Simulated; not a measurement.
# InH2+ (singlet): correlated methods under varied settings at a displaced geometry (v1), part 2 of 2

Gaussian basis; the settings change from run to run.

## 6. CCSDT(Q) on RHF/def2-TZVPP

File in.yaml:

```yaml
crystal:
  periodic: [false, false, false]
  atoms:
    - {symbol: In, position_ang: [-0.015433, -0.009008, 0.021640]}
    - {symbol: H, position_ang: [-0.016266, -0.025151, -1.654913]}
    - {symbol: H, position_ang: [0.031698, 0.034159, 1.633273]}
basis:
  gaussian: {orbitals: def2-TZVPP}
total_charge: 1
magnetization: {spin_polarized: false}
correlation: {method: ccsdt_q, electrons: outside_noble_gas, diis_vectors: 4}
```

Command:

```
dft run in.yaml --threads 1 --pin off --events-out ev --progress --plain --max-ram 2393MiB
```

Output:

```text
Functional definition: HF
  name "HF"
  cite "Fock, Z. Phys. 61, 126 (1930) doi:10.1007/BF01340294"
  parent pbe
  exchange = exact_x
  correlation = 0
1163 factors; integrals over basis functions are off by at most 1.9e-7 eV
mean field evaluation 1: about -5172.5105 eV, gradient 8.6e0 eV
mean field evaluation 2: about -5172.5094 eV, gradient 8.6e0 eV
mean field evaluation 4: about -5172.8061 eV, gradient 4.2e-1 eV
mean field evaluation 8: about -5172.8067 eV, gradient 6.2e-5 eV
mean field evaluation 16: about -5172.8067 eV, gradient 6.0e-7 eV
mean field -5172.80673458 eV, -190.0971412415 hartree, gradient 6.0e-7 eV, S^2 0.000000; 0 other end points of the search recorded, 0 dependent functions left out
9 core orbitals not correlated: weight in the atoms' cores, before any rotation towards them, 0.990 or more for the frozen orbitals, at most 0.006 for the correlated occupied ones
reference -5172.80673458 eV, -190.0971412415 hartree; 2, 2 occupied and 67, 67 virtual orbitals, 1163 factors
second order -1.49892249 eV of doubles, -0.00000000 eV of singles
cycle   1  -1.76927171 eV  change   -2.7e-1 eV  update   4.6e-2
cycle   2  -1.92496452 eV  change   -1.6e-1 eV  update   2.0e-2
cycle   3  -1.93087471 eV  change   -5.9e-3 eV  update   5.5e-3
cycle   4  -1.93402870 eV  change   -3.2e-3 eV  update   2.5e-3
cycle   5  -1.93433541 eV  change   -3.1e-4 eV  update   6.4e-4
cycle   6  -1.93406814 eV  change    2.7e-4 eV  update   1.5e-4
cycle   7  -1.93409157 eV  change   -2.3e-5 eV  update   4.3e-5
cycle   8  -1.93411561 eV  change   -2.4e-5 eV  update   1.5e-5
cycle   9  -1.93413030 eV  change   -1.5e-5 eV  update   3.8e-6
cycle  10  -1.93413176 eV  change   -1.5e-6 eV  update   9.1e-7
cycle  11  -1.93413234 eV  change   -5.8e-7 eV  update   3.8e-7
cycle  12  -1.93413228 eV  change    6.1e-8 eV  update   1.7e-7
perturbative correction -0.00044649 eV, -0.0000164084 hartree
Total energy: -5174.74131336 eV, -190.1682357003 hartree
```

It took 7.5 s on 1 thread of Arm Neoverse V2, shared host; peak memory 0.3 GiB.

From the report: correlation -1.9346 eV; T1 0.010; largest double amplitude 0.09.

## 7. BCCD(T)/def2-TZVP

File in.yaml:

```yaml
crystal:
  periodic: [false, false, false]
  atoms:
    - {symbol: In, position_ang: [-0.015433, -0.009008, 0.021640]}
    - {symbol: H, position_ang: [-0.016266, -0.025151, -1.654913]}
    - {symbol: H, position_ang: [0.031698, 0.034159, 1.633273]}
basis:
  gaussian: {orbitals: def2-TZVP}
total_charge: 1
magnetization: {spin_polarized: true, initial_magnetization: 0}
hamiltonian: {xc: {name: PBE0}}
correlation: {method: bccd_t, electrons: outside_noble_gas}
output: {forces: true}
```

Launched as before.

Output:

```text
Functional definition: PBE0
  name "PBE0"
  cite "Adamo & Barone, J. Chem. Phys. 110, 6158 (1999) doi:10.1063/1.478522"
  cite "Perdew, Burke & Ernzerhof, Phys. Rev. Lett. 77, 3865 (1996) doi:10.1103/PhysRevLett.77.3865"
  parent pbe
  parameter a = 0.25
  parameter kappa = 0.804
  parameter beta = 0.06672455060314922
  exchange = (1 - a)*pbe_x(kappa = kappa, mu = beta*pi^2/3) + a*exact_x
  correlation = pbe_c(beta = beta)
591 factors; integrals over basis functions are off by at most 6.9e-4 eV
mean field evaluation 1: about -5197.5314 eV, gradient 8.7e0 eV
mean field evaluation 2: about -5197.5407 eV, gradient 8.6e0 eV
mean field evaluation 4: about -5198.0766 eV, gradient 1.1e0 eV
mean field evaluation 8: about -5198.0804 eV, gradient 5.0e-3 eV
mean field -5198.08037777 eV, -191.0259304975 hartree, gradient 6.5e-6 eV, S^2 0.000000; 0 other end points of the search recorded, 0 dependent functions left out
9 core orbitals not correlated: weight in the atoms' cores, before any rotation towards them, 0.988 or more for the frozen orbitals, at most 0.007 for the correlated occupied ones
reference -5172.50384040 eV, -190.0860100858 hartree; 2, 2 occupied and 51, 51 virtual orbitals, 591 factors
second order -1.45344591 eV of doubles, -0.14184168 eV of singles
cycle   1  -1.87094173 eV  change   -2.8e-1 eV  update   4.2e-2
cycle   2  -1.98602171 eV  change   -1.2e-1 eV  update   1.5e-2
cycle   3  -1.99006646 eV  change   -4.0e-3 eV  update   2.9e-3
cycle   4  -1.99148831 eV  change   -1.4e-3 eV  update   1.2e-3
cycle   5  -1.99176096 eV  change   -2.7e-4 eV  update   3.8e-4
cycle   6  -1.99179385 eV  change   -3.3e-5 eV  update   9.3e-5
cycle   7  -1.99182316 eV  change   -2.9e-5 eV  update   1.9e-5
cycle   8  -1.99182475 eV  change   -1.6e-6 eV  update   3.6e-6
cycle   9  -1.99182380 eV  change    9.5e-7 eV  update   6.9e-7
perturbative correction -0.01915364 eV, -0.0007038832 hartree
the calculation of the forces begins
mean field evaluation 16: about -5172.5038 eV, gradient 7.3e0 eV
Total energy: -5174.51481784 eV, -190.1599121435 hartree
Atom 0 at    -0.015433    -0.009008     0.021640 Å, force     0.031778     0.008519    -1.119293 eV/Å
Atom 1 at    -0.016266    -0.025151    -1.654913 Å, force    -0.033774    -0.021534    -0.147721 eV/Å
Atom 2 at     0.031698     0.034159     1.633273 Å, force     0.001995     0.013015     1.267014 eV/Å
Dipole moment:    -0.009451    -0.005586     0.005736 e Å
```

Run time: 6 s. Hardware: 1 thread of Arm Neoverse V2, shared host; peak memory 0.32 GiB.

From the report: ⟨S²⟩ of the determinant 0.000 (pure singlet: 0.00); correlation -2.0110 eV; largest double amplitude 0.09.

## 8. HF/def2-SVP

File in.yaml:

```yaml
crystal:
  periodic: [false, false, false]
  atoms:
    - {symbol: In, position_ang: [-0.015433, -0.009008, 0.021640]}
    - {symbol: H, position_ang: [-0.016266, -0.025151, -1.654913]}
    - {symbol: H, position_ang: [0.031698, 0.034159, 1.633273]}
basis:
  gaussian: {orbitals: def2-SVP}
total_charge: 1
magnetization: {spin_polarized: true, initial_magnetization: 0}
hamiltonian: {xc: hf}
output: {orbitals: {seedname: orbitals}}
```

Launched as before.

Output:

```text
Functional definition: HF
  name "HF"
  cite "Fock, Z. Phys. 61, 126 (1930) doi:10.1007/BF01340294"
  parent pbe
  exchange = exact_x
  correlation = 0
441 factors; integrals over basis functions are off by at most 5.0e-4 eV
mean field evaluation 1: about -5172.3208 eV, gradient 4.8e0 eV
mean field evaluation 2: about -5172.3240 eV, gradient 4.8e0 eV
mean field evaluation 4: about -5172.5872 eV, gradient 1.4e-1 eV
mean field evaluation 8: about -5172.5872 eV, gradient 9.9e-6 eV
mean field -5172.58717760 eV, -190.0890726714 hartree, gradient 9.8e-6 eV, S^2 0.000000; 0 other end points of the search recorded, 0 dependent functions left out
reference -5172.58717760 eV, -190.0890726714 hartree; 11, 11 occupied and 25, 25 virtual orbitals, 441 factors
Total energy: -5172.58717760 eV, -190.0890726714 hartree
```

Wall time 0.27 s (1 thread of Arm Neoverse V2, shared host).

From the report: ⟨S²⟩ of the determinant 0.000 (pure singlet: 0.00).

## 9. FCI/def2-SVPD

File in.yaml:

```yaml
crystal:
  periodic: [false, false, false]
  atoms:
    - {symbol: In, position_ang: [-0.015433, -0.009008, 0.021640]}
    - {symbol: H, position_ang: [-0.016266, -0.025151, -1.654913]}
    - {symbol: H, position_ang: [0.031698, 0.034159, 1.633273]}
basis:
  gaussian: {orbitals: def2-SVPD}
total_charge: 1
correlation: {method: fci, electrons: outside_noble_gas}
```

Same command.

Output:

```text
Functional definition: HF
  name "HF"
  cite "Fock, Z. Phys. 61, 126 (1930) doi:10.1007/BF01340294"
  parent pbe
  exchange = exact_x
  correlation = 0
987 factors; integrals over basis functions are off by at most 1.8e-7 eV
mean field evaluation 1: about -5172.3273 eV, gradient 6.9e0 eV
mean field evaluation 2: about -5172.3293 eV, gradient 6.9e0 eV
mean field evaluation 4: about -5172.5963 eV, gradient 2.1e-1 eV
mean field evaluation 8: about -5172.5964 eV, gradient 2.4e-4 eV
mean field -5172.59644632 eV, -190.0894132903 hartree, gradient 9.7e-7 eV, S^2 0.000000; 0 other end points of the search recorded, 0 dependent functions left out
9 core orbitals not correlated: weight in the atoms' cores, before any rotation towards them, 0.991 or more for the frozen orbitals, at most 0.006 for the correlated occupied ones
reference -5172.59644632 eV, -190.0894132903 hartree; 2, 2 occupied and 37, 37 virtual orbitals, 987 factors
state -5174.33926993 eV, -190.1534608766 hartree
Total energy: -5174.33926993 eV, -190.1534608766 hartree
```

It took 1.5 s on 1 thread of Arm Neoverse V2, shared host.

From the report: 282,353 determinants, symmetry A'.

## 10. CCSDT on UHF/def2-SVP

Edit in.yaml of step 9 so:

```diff
@@ -7,4 +7,7 @@
 basis:
-  gaussian: {orbitals: def2-SVPD}
+  gaussian: {orbitals: def2-SVP, fitting: {mean_field: def2-universal-jkfit}}
 total_charge: 1
-correlation: {method: fci, electrons: outside_noble_gas}
+magnetization: {spin_polarized: true, initial_magnetization: 0}
+hamiltonian: {pseudopotentials: {relativity: none}}
+correlation: {method: ccsdt, electrons: outside_noble_gas, diis_vectors: 1}
+output: {forces: true}
```

Launched as before.

Output:

```text
Functional definition: HF
  name "HF"
  cite "Fock, Z. Phys. 61, 126 (1930) doi:10.1007/BF01340294"
  parent pbe
  exchange = exact_x
  correlation = 0
254 factors; integrals over basis functions are off by at most 3.4e-1 eV
mean field evaluation 1: about -5172.3243 eV, gradient 4.8e0 eV
mean field evaluation 2: about -5172.5666 eV, gradient 1.3e0 eV
mean field evaluation 4: about -5172.5869 eV, gradient 1.4e-4 eV
mean field evaluation 8: about -5172.5867 eV, gradient 1.4e-1 eV
mean field -5172.58688895 eV, -190.0890620635 hartree, gradient 5.9e-7 eV, S^2 0.000000; 0 other end points of the search recorded, 0 dependent functions left out
9 core orbitals not correlated: weight in the atoms' cores, before any rotation towards them, 0.991 or more for the frozen orbitals, at most 0.006 for the correlated occupied ones
reference -5172.58688895 eV, -190.0890620635 hartree; 2, 2 occupied and 25, 25 virtual orbitals, 254 factors
second order -1.24013022 eV of doubles, -0.00000000 eV of singles
cycle   1  -1.52612498 eV  change   -2.9e-1 eV  update   4.6e-2
cycle   2  -1.67232030 eV  change   -1.5e-1 eV  update   2.0e-2
cycle   3  -1.68300087 eV  change   -1.1e-2 eV  update   6.0e-3
cycle   4  -1.68661364 eV  change   -3.6e-3 eV  update   2.8e-3
cycle   5  -1.68551521 eV  change    1.1e-3 eV  update   7.7e-4
cycle   6  -1.68488199 eV  change    6.3e-4 eV  update   2.8e-4
cycle   7  -1.68455743 eV  change    3.2e-4 eV  update   1.1e-4
cycle   8  -1.68448690 eV  change    7.1e-5 eV  update   3.9e-5
cycle   9  -1.68444766 eV  change    3.9e-5 eV  update   1.7e-5
cycle  10  -1.68443121 eV  change    1.6e-5 eV  update   8.6e-6
cycle  11  -1.68442248 eV  change    8.7e-6 eV  update   3.9e-6
cycle  12  -1.68442026 eV  change    2.2e-6 eV  update   1.8e-6
cycle  13  -1.68441915 eV  change    1.1e-6 eV  update   7.9e-7
cycle  14  -1.68441884 eV  change    3.1e-7 eV  update   3.9e-7
cycle  15  -1.68441855 eV  change    2.8e-7 eV  update   1.8e-7
the calculation of the forces begins
Total energy: -5174.27130750 eV, -190.1509633036 hartree
Atom 0 at    -0.015433    -0.009008     0.021640 Å, force     0.029855     0.007487    -1.106948 eV/Å
Atom 1 at    -0.016266    -0.025151    -1.654913 Å, force    -0.033728    -0.022194    -0.221365 eV/Å
Atom 2 at     0.031698     0.034159     1.633273 Å, force     0.003873     0.014707     1.328313 eV/Å
Dipole moment:    -0.009780    -0.005772     0.006905 e Å
```

Run time: 2.1 s. Hardware: 1 thread of Arm Neoverse V2, shared host.

From the report: ⟨S²⟩ of the determinant 0.000 (pure singlet: 0.00); correlation -1.6844 eV; T1 0.012; largest double amplitude 0.10.

## 11. All runs side by side

Where basis and cores are those of an earlier FCI/def2-TZVPP run (-5174.7415 eV), and the state is the same kind, the miss against it is given.

| level | correlated | functions | energy (eV) | from FCI (meV) | time |
| --- | --- | --- | --- | --- | --- |
| HF/def2-mTZVP |  | 42 | -5172.6233 |  | 0.72 s |
| BCCD on RHF/def2-SVPD | outside noble gas | 48 | -5174.3158 |  | 1.2 s |
| BCCD/def2-mTZVP (on PBE orbitals) | outside noble gas | 42 | -5173.8098 |  | 2.5 s |
| CCSD(T) on UHF/def2-mTZVP | outside noble gas | 42 | -5174.0371 |  | 2.6 s |
| CCSDT(Q) on RHF/def2-TZVPP | outside noble gas | 78 | -5174.7413 | 0.2 | 7.5 s |
| BCCD(T)/def2-TZVP (on PBE0 orbitals) | outside noble gas | 62 | -5174.5148 |  | 6 s |
| HF/def2-SVP |  | 36 | -5172.5872 |  | 0.27 s |
| FCI/def2-SVPD | outside noble gas | 48 | -5174.3393 |  | 1.5 s |
| CCSDT on UHF/def2-SVP | outside noble gas | 36 | -5174.2713 |  | 2.1 s |

## 12. Summary of results

The summary covers parts 1 to 2.

| quantity | value |
| --- | --- |
| runs | 9 |
| quickest | HF/def2-SVP, 0.27 s |
| slowest | CCSDT(Q) on RHF/def2-TZVPP, 7.5 s |

What this shows: Total energies in different bases, with other cores or another treatment of relativity can't be set against each other. CCSDT(Q) on RHF/def2-TZVPP took 28 times as long as HF/def2-SVP; the jobs differ in more than the method.
